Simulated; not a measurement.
# ScH3Br2: one candidate of a structure search

Where does this trial cell of ScH3Br2 go when cell and atoms are let free?

Program: an electronic-structure code. Level of theory: DFT PBE, scalar-relativistic, plane waves, PAW. These are calculated values, not measurements.

## 1. The starting structure

It takes space group P6/mmm (No. 191, hexagonal). The conventional cell has a = 5.933 Å, b = 5.933 Å, c = 3.455 Å, α = 90.00°, β = 90.00°, γ = 120.00°. Sc (site symmetry 6/mmm) has 6 Br at 3.43 Å and 12 H at 3.43 Å and 2 Sc at 3.45 Å in its first shell of neighbours. H (site symmetry mmm) is surrounded by 4 Br at 2.43 Å and 4 H at 2.97 Å and 4 Sc at 3.43 Å. Br (site symmetry -6m2) is surrounded by 6 H at 2.43 Å and 3 Br at 3.43 Å and 3 Sc at 3.43 Å.

Coordinates:

```cif
data_structure
_symmetry_space_group_name_H-M 'P 1'
_symmetry_Int_Tables_number 1
_cell_length_a 5.9326
_cell_length_b 5.9326
_cell_length_c 3.4549
_cell_angle_alpha 90.000
_cell_angle_beta 90.000
_cell_angle_gamma 120.000
_cell_volume 105.31
loop_
_atom_site_label
_atom_site_type_symbol
_atom_site_fract_x
_atom_site_fract_y
_atom_site_fract_z
_atom_site_occupancy
Sc1 Sc 0.00000 0.00000 0.00000 1
H1 H 0.50000 0.00000 0.50000 1
H2 H 0.50000 0.50000 0.50000 1
H3 H 0.00000 0.50000 0.50000 1
Br1 Br 0.33333 0.66667 0.00000 1
Br2 Br 0.66667 0.33333 0.00000 1
```

The cell is invented: species swapped into a database cell of SmB2Rh3 (P6/mmm, No. 191), with Sc on the Sm sites, Br on the B sites and H on the Rh sites. Lengths come from tabulated atomic sizes and are only a guess.

## 2. Probe: one point on a coarse mesh

input.yaml

```yaml
crystal:
  lattice:
    - [5.93260111, 0.0, 0.0]
    - [-2.96630056, 5.13778327, 0.0]
    - [0.0, 0.0, 3.45492424]
  atoms:
    - { symbol: Sc, position: [0.0, 0.0, 0.0] }
    - { symbol: H, position: [0.5, 0.0, 0.5] }
    - { symbol: H, position: [0.5, 0.5, 0.5] }
    - { symbol: H, position: [0.0, 0.5, 0.5] }
    - { symbol: Br, position: [0.33333333, 0.66666667, 0.0] }
    - { symbol: Br, position: [0.66666667, 0.33333333, 0.0] }
basis:
  ecutwfc: 420
kpoints:
  mp_grid: { grid: [3, 3, 6] }
hamiltonian:
  xc: pbe
scf:
  occupations: { method: gaussian, width: 0.1 }
  lower_state_search: "off"
output:
  forces: true
  stress: true
  eigenvalues: true
```

The run is started by

```
> dft run input.yaml --threads 1 --pin off --max-ram 2560MiB --backend cpu --events-out ev --progress --plain --runs-dir out
```

Log, shortened:

```text
[...]
SCF converged after 7 iterations
Free energy (F): -7744.800645 eV
[...]
E sigma→0 (E₀):  -7744.786108 eV
Entropy (-TS):   -0.029073 eV (-4.845 meV/atom)
Fermi energy:    5.141062 eV
[...]
--- Forces (eV/Å), atoms counted from 1 ---
  atom   1  Sc    -0.00000000    -0.00000000     0.00000000
  atom   2  H      0.00000000     0.00000000     0.00000000
  atom   3  H     -0.00000000     0.00000000     0.00000000
  atom   4  H      0.00000000    -0.00000000     0.00000000
  atom   5  Br    -0.00000000     0.00000000    -0.00000000
  atom   6  Br     0.00000000    -0.00000000     0.00000000
[...]
--- Stress (GPa, compression-positive) ---
       -8.447643      -0.000000       0.000000
       -0.000000      -8.447643      -0.000000
        0.000000      -0.000000      -3.363789
  P = ⅓ Tr σ = -6.7530 GPa (-67.530 kbar)
--- Band table (eV; the first three rows and the last of 12) ---
  k-point 0: bands = ["-46.1881", "-24.8582", "-24.8582", "-24.5244", "-11.2456", "-10.3924", "-1.0765", "-1.0765", "1.6293", "1.6293", "2.1862", "2.6816", "3.3970", "4.6590", "5.9192", "5.9192", "6.3504", "6.3504", "6.4224", "6.7519"]
[...]
```

Run time: 1.3 s. Hardware: 1 thread of AMD EPYC 7B13 (Zen 3), shared host; peak memory 0.4 GiB.

Read-out: pressure -6.8 GPa, largest force 0.00 eV/Å, gap on this mesh none (metal). A cheap, loose relaxation comes first.

[end of part 1 of 4]
